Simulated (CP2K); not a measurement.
# AsH3 (arsine) at wB97X/cc-pVTZ, part 2 of 2

CP2K 2026.2. Earlier steps stand in the parts before.

## Step 3: The triplet, same level

Contents of calc.inp:

```
&GLOBAL
    PROJECT calc
    RUN_TYPE ENERGY
    PRINT_LEVEL MEDIUM
&END GLOBAL

&FORCE_EVAL
    METHOD QS
    &DFT
        BASIS_SET_FILE_NAME ./cc_pvtz.basis
        POTENTIAL_FILE_NAME POTENTIAL
        CHARGE 0
        MULTIPLICITY 3
        SPIN_POLARIZED T
        # Quickstep
        &QS
            METHOD GAPW
            EPS_DEFAULT 1.0E-10
        &END QS
        # real-space grids
        &MGRID
            CUTOFF 280
            REL_CUTOFF 50
            NGRIDS 4
        &END MGRID
        # no periodic images
        &POISSON
            PERIODIC NONE
            POISSON_SOLVER MULTIPOLE
        &END POISSON
        &SCF
            SCF_GUESS ATOMIC
            EPS_SCF 1.0E-06
            MAX_SCF 40
            &OT ON
                MINIMIZER DIIS
                PRECONDITIONER FULL_ALL
            &END OT
            &OUTER_SCF
                EPS_SCF 1.0E-06
                MAX_SCF 10
            &END OUTER_SCF
        &END SCF
        &XC
            &XC_FUNCTIONAL
                &HYB_GGA_XC_WB97X
                &END HYB_GGA_XC_WB97X
            &END XC_FUNCTIONAL
            &HF
                FRACTION 1.0
                &SCREENING
                    EPS_SCHWARZ 1.0E-10
                    SCREEN_ON_INITIAL_P F
                &END SCREENING
                &INTERACTION_POTENTIAL
                    POTENTIAL_TYPE MIX_CL
                    SCALE_COULOMB 0.157706
                    SCALE_LONGRANGE 0.842294
                    OMEGA 0.3
                &END INTERACTION_POTENTIAL
                &MEMORY
                    MAX_MEMORY 1050
                &END MEMORY
            &END HF
        &END XC
        # extra output
        &PRINT
            &MOMENTS
                PERIODIC F
                REFERENCE COM
                MAX_MOMENT 1
            &END MOMENTS
            &MO_CUBES
                NLUMO 3
                NHOMO -1
                WRITE_CUBE F
            &END MO_CUBES
            &LOWDIN ON
            &END LOWDIN
            &HIRSHFELD OFF
            &END HIRSHFELD
        &END PRINT
    &END DFT
    &SUBSYS
        &CELL
            ABC [angstrom] 9 8.3 8.8
            PERIODIC NONE
        &END CELL
        &COORD
            As    -0.215800     0.487600    -0.346000
            H      0.349900     0.630300     1.059400
            H     -1.068000    -0.705500     0.061100
            H      0.933900    -0.412500    -0.774500
        &END COORD
        &TOPOLOGY
            &CENTER_COORDINATES
            &END CENTER_COORDINATES
        &END TOPOLOGY
        &KIND As
            BASIS_SET cc-pVTZ
            POTENTIAL ALL
            LEBEDEV_GRID 194
            RADIAL_GRID 100
        &END KIND
        &KIND H
            BASIS_SET cc-pVTZ
            POTENTIAL ALL
            LEBEDEV_GRID 194
            RADIAL_GRID 100
        &END KIND
    &END SUBSYS
&END FORCE_EVAL
```

Run with:

```console
OMP_NUM_THREADS=1 cp2k.psmp -i calc.inp > calc.out 2>&1
```

Standard output:

```text
CP2K| version string:                                       CP2K version 2026.2
 CP2K| Input file name                                                  calc.inp

 GLOBAL| Basis set file name                                     ./cc_pvtz.basis
 GLOBAL| Potential file name                                           POTENTIAL
 GLOBAL| Coordinate file name                                      __STD_INPUT__
 GLOBAL| Method name                                                        CP2K
 GLOBAL| Project name                                                       calc
 GLOBAL| Run type                                                         ENERGY
 GLOBAL| FFT library                                                       FFTW3
 GLOBAL| Diagonalization library                                       ScaLAPACK
 GLOBAL| Global print level                                               MEDIUM
 GLOBAL| Total number of message passing processes                             1
 GLOBAL| Number of threads for this process                                    1
 GLOBAL| CPU model name                                                  UNKNOWN

 CELL| Volume [angstrom^3]:                                           657.360000
 CELL| Vector a [angstrom]:       9.000     0.000     0.000   |a| =     9.000000
 CELL| Vector b [angstrom]:       0.000     8.300     0.000   |b| =     8.300000
 CELL| Vector c [angstrom]:       0.000     0.000     8.800   |c| =     8.800000
 CELL| Angle (b,c), alpha [degree]:                                    90.000000
 CELL| Angle (a,c), beta  [degree]:                                    90.000000
 CELL| Angle (a,b), gamma [degree]:                                    90.000000
 CELL| Numerically orthorhombic:                                             YES
 CELL| Periodicity                                                          NONE

 GENERATE|  Preliminary Number of Bonds generated:                             0
 GENERATE|  Achieved consistency in connectivity generation.

 PW_GRID| Information for grid number                                          1
 PW_GRID| Cutoff [a.u.]                                                     39.3
 PW_GRID| spherical cutoff:                                                   NO
 PW_GRID|   Bounds   1              0      49                Points:          50
 PW_GRID|   Bounds   2              0      49                Points:          50
 PW_GRID|   Bounds   3              0      49                Points:          50
 PW_GRID| Volume element (a.u.^3)  0.3549E-01     Volume (a.u.^3)      4436.0852
 PW_GRID| Grid span                                                    HALFSPACE

 DFT| Spin unrestricted (spin-polarized) Kohn-Sham calculation               UKS
 DFT| Multiplicity                                                             3
 DFT| Number of spin states                                                    2
 DFT| Charge                                                                   0
 DFT| Self-interaction correction (SIC)                                       NO
 DFT| Cutoffs: density                                              1.000000E-10
 DFT|          gradient                                             1.000000E-10
 DFT|          tau                                                  1.000000E-10
 DFT|          cutoff_smoothing_range                               0.000000E+00
 DFT| XC density smoothing                                                  NONE
 DFT| XC derivatives                                                          PW

 FUNCTIONAL| HYB_GGA_XC_WB97X:
 FUNCTIONAL| {scale=1.000, spin-polarized}

[... 211 lines left out ...]
  Step     Update method      Time    Convergence         Total energy    Change
[... 3 lines left out ...]
 POWELL| Error in trust region
 POWELL| Error in trust region
[... 2 lines left out ...]
  Decoupling Energy:                                               0.0064171982
[... 3 lines left out ...]
  Decoupling Energy:                                               0.0056191437
[... 3 lines left out ...]
  Decoupling Energy:                                               0.0050323681
[... 3 lines left out ...]
  Decoupling Energy:                                               0.0043188237
[... 3 lines left out ...]
  Decoupling Energy:                                               0.0036758993
[... 3 lines left out ...]
  Decoupling Energy:                                               0.0034532264
[... 3 lines left out ...]
  Decoupling Energy:                                               0.0031022157
[... 3 lines left out ...]
  Decoupling Energy:                                               0.0028523024
[... 3 lines left out ...]
  Decoupling Energy:                                               0.0024685895
[... 3 lines left out ...]
  Decoupling Energy:                                               0.0022492956
[... 3 lines left out ...]
  Decoupling Energy:                                               0.0019289251
[... 3 lines left out ...]
  Decoupling Energy:                                               0.0012887493
[... 3 lines left out ...]
  Decoupling Energy:                                               0.0008767265
[... 3 lines left out ...]
  Decoupling Energy:                                               0.0007951515
[... 3 lines left out ...]
  Decoupling Energy:                                               0.0006404651
[... 3 lines left out ...]
  Decoupling Energy:                                               0.0005463686
[... 3 lines left out ...]
  Decoupling Energy:                                               0.0005040778
[... 3 lines left out ...]
  Decoupling Energy:                                               0.0004940242
[... 3 lines left out ...]
  Decoupling Energy:                                               0.0004923602
[... 3 lines left out ...]
  Decoupling Energy:                                               0.0004938828
[... 14 lines left out ...]
  Hartree energy:                                             122.87306106668838
[... 1 line left out ...]
  Hartree-Fock Exchange energy:                               -17.88478358925968
[... 6 lines left out ...]
  outer SCF iter =    1 RMS gradient =   0.14E-02 energy =      -2237.3101630749
[... 14 lines left out ...]
  Decoupling Energy:                                               0.0004910821
[... 3 lines left out ...]
  Decoupling Energy:                                               0.0006083164
[... 3 lines left out ...]
  Decoupling Energy:                                               0.0003584831
[... 3 lines left out ...]
  Decoupling Energy:                                               0.0003341655
[... 3 lines left out ...]
  Decoupling Energy:                                               0.0003316530
[... 3 lines left out ...]
  Decoupling Energy:                                               0.0003289719
[... 3 lines left out ...]
  Decoupling Energy:                                               0.0003324860
[... 3 lines left out ...]
  Decoupling Energy:                                               0.0003319596
[... 3 lines left out ...]
  Decoupling Energy:                                               0.0003321792
[... 3 lines left out ...]
  Decoupling Energy:                                               0.0003321552
[... 3 lines left out ...]
  Decoupling Energy:                                               0.0003321096
[... 3 lines left out ...]
  Decoupling Energy:                                               0.0003321029
[... 3 lines left out ...]
  Decoupling Energy:                                               0.0003320968
[... 3 lines left out ...]
  Decoupling Energy:                                               0.0003320769
[... 4 lines left out ...]
  *** SCF run converged in    28 steps ***
[... 1 line left out ...]
  Electronic density on regular grids:        -20.2128651146       15.7871348854
  Core density on regular grids:               36.0000000000        0.0000000000
  Hard and soft densities (Lebedev):          -41.9504989385      -26.1633642881
  Total Rho_soft + Rho1_hard - Rho1_soft      -35.9999997650
  Total charge density (r-space):               0.0000002350
  Total Rho_soft + Rho0_soft (g-space):         0.0000001654

  Overlap energy of the core charge distribution:               0.00000844085971
  Self energy of the core charge distribution:               -595.00301464921063
  Core Hamiltonian energy:                                  -1811.49473302855858
  Hartree energy:                                             122.84769851080783
  Exchange-correlation energy:                                -11.23404680965666
  Hartree-Fock Exchange energy:                               -17.91120527469444

  GAPW| Exc from hard and soft atomic rho1:                   -55.01466690655443
  GAPW| local Eh = 1 center integrals:                        130.29624556323543

  Total energy:                                             -2237.51371415377207

  outer SCF iter =    2 RMS gradient =   0.10E-05 energy =      -2237.5137141538
  outer SCF loop converged in   2 iterations or   68 steps

  Integrated spin density:                                          1.9999998164
  Integrated absolute spin density:                                 2.0210746381
  Ideal and single determinant S**2 :                    2.000000       2.004311

 !-----------------------------------------------------------------------------!
                     Mulliken Population Analysis

 #  Atom  Element  Kind  Atomic population (alpha,beta) Net charge  Spin moment
       1     As       1        17.160028    15.762056     0.077916     1.397973
       2     H        2         0.750195     0.347052    -0.097247     0.403143
       3     H        2         0.551476     0.442597     0.005927     0.108879
       4     H        2         0.538300     0.448295     0.013404     0.090005
 # Total charge and spin       19.000000    17.000000    -0.000000     2.000000

 !-----------------------------------------------------------------------------!

 LOWDIN POPULATION ANALYSIS

 #  Atom  Element  Kind  Atomic population (alpha,beta) Net charge  Spin moment
       1     As       1        16.904915    15.412572     0.682513     1.492344
       2     H        2         0.795643     0.485125    -0.280768     0.310517
       3     H        2         0.654505     0.549295    -0.203800     0.105209
       4     H        2         0.644937     0.553008    -0.197945     0.091930
 # Total charge and spin       19.000000    17.000000    -0.000000     2.000000

 ELECTRIC/MAGNETIC MOMENTS
  Reference Point [Bohr]              8.24376461      8.78718379      7.42557868
  Charges
    Electronic=    -36.00000000    Core=    36.00000000    Total=    -0.00000000
  Dipoles are based on the traditional operator.
  Dipole moment [Debye]
    X= -0.2620208E-01 Y= -0.3029340E-01 Z= -0.7375658E-01  Total=      0.0839302

  Eigenvalues of the occupied subspace spin            1
 ---------------------------------------------
    -425.70300740    -53.90122801    -48.19131561    -48.18928161
     -48.18772767     -7.13359397     -5.19822096     -5.19328078
      -5.18705588     -1.79528162     -1.79488424     -1.79098037
      -1.78613299     -1.78514920     -0.80135369     -0.50126023
      -0.49563286     -0.44752253     -0.14968112
 Fermi Energy [eV] :   -4.073030

  Eigenvalues of the occupied subspace spin            2
 ---------------------------------------------
    -425.70092544    -53.89954274    -48.18814104    -48.18799870
     -48.18518365     -7.12996863     -5.19253439     -5.19143431
      -5.18316491     -1.79147455     -1.79065401     -1.78492193
      -1.78377791     -1.78175202     -0.75671547     -0.47521583
      -0.45384337
 Fermi Energy [eV] :  -12.349706

  Using OT eigensolver for additional unoccupied orbitals spin            1
  Lowest Eigenvalues of the unoccupied subspace spin            1
 -----------------------------------------------------
 WARNING : did not converge in ot_eigensolver
 number of iterations          299  exceeded maximum
 current gradient / target gradient   2.4059798645125556E-004  /    1.0000000000000001E-005
       0.07303985      0.09994538      0.25364136

  Using OT eigensolver for additional unoccupied orbitals spin            2
  Lowest Eigenvalues of the unoccupied subspace spin            2
 -----------------------------------------------------
 WARNING : did not converge in ot_eigensolver
 number of iterations          299  exceeded maximum
 current gradient / target gradient   1.8830428389539410E-004  /    1.0000000000000001E-005
      -0.14462727      0.08549284      0.09662618

 HOMO - LUMO gap [eV] :    6.060546
 HOMO - LUMO gap [eV] :    8.414198

 ENERGY| Total FORCE_EVAL ( QS ) energy [hartree]          -2237.513714153772071

 MEMORY| Estimated peak process memory [MiB]                                 604

 -------------------------------------------------------------------------------
 ----                             MULTIGRID INFO                            ----
 -------------------------------------------------------------------------------
 count for grid        1:         203165          cutoff [a.u.]          140.00
 count for grid        2:           9896          cutoff [a.u.]           46.67
 count for grid        3:           4993          cutoff [a.u.]           15.56
 count for grid        4:            868          cutoff [a.u.]            5.19
 total gridlevel count  :         218922

 -------------------------------------------------------------------------------
 -                                                                             -
 -                                T I M I N G                                  -
 -                                                                             -
 -------------------------------------------------------------------------------
 SUBROUTINE                       CALLS  ASD         SELF TIME        TOTAL TIME
                                MAXIMUM       AVERAGE  MAXIMUM  AVERAGE  MAXIMUM
 CP2K                                 1  1.0    0.013    0.013  247.955  247.955
 qs_energies                          1  2.0    0.000    0.000  247.675  247.675
 scf_env_do_scf                       1  3.0    0.000    0.000  244.809  244.809
 qs_ks_update_qs_env                 70  5.0    0.001    0.001  233.263  233.263
 rebuild_ks_matrix                   68  6.0    0.000    0.000  233.258  233.258
 qs_ks_build_kohn_sham_matrix        68  7.0    0.011    0.011  233.258  233.258
 scf_env_do_scf_inner_loop           68  4.0    0.006    0.006  142.904  142.904
 hfx_ks_matrix                       68  8.0    0.001    0.001  103.033  103.033
 integrate_four_center               68  9.0    0.016    0.016  103.025  103.025
 init_scf_loop                        2  4.0    0.000    0.000  101.905  101.905
 integrate_four_center_main          68 10.0    0.008    0.008  100.455  100.455
 integrate_four_center_bin           68 11.0  100.447  100.447  100.447  100.447
 qs_vxc_create                       68  8.0    0.001    0.001   64.196   64.196
 xc_vxc_pw_create                    68  9.0    0.533    0.533   64.195   64.195
 xc_rho_set_and_dset_create          68 10.0    0.523    0.523   47.673   47.673
 -------------------------------------------------------------------------------

 -------------------------------------------------------------------------------
```

It took 4.1 min on 1 thread of Arm Neoverse V1, shared host; peak memory 0.59 GiB.

## Step 4: Summary of results

What follows sums up all 2 parts.

Level: wB97X/cc-pVTZ.

| quantity | value |
| --- | --- |
| singlet: total energy | -2237.74298 Eh |
| singlet: dipole moment | 0.40 D |
| singlet: HOMO energy | -10.08 eV |
| singlet: LUMO energy | 2.66 eV |
| singlet: HOMO–LUMO gap | 12.74 eV |
| triplet: total energy | -2237.51371 Eh |
| triplet: dipole moment | 0.08 D |
| triplet: HOMO energy (highest over α and β) | -4.07 eV |
| triplet: LUMO energy (lowest over α and β) | -3.94 eV |
| triplet: ⟨S²⟩ | 2.004 |
| vertical energy of the triplet above the singlet | 6.239 eV |

What this shows: At this shape the triplet lies 6.24 eV (602 kJ/mol) above the singlet. At wB97X/cc-pVTZ: Experiment gives 0.20 D for the dipole moment (NIST CCCBDB), so the computed value is 0.20 D (98 %) too high.
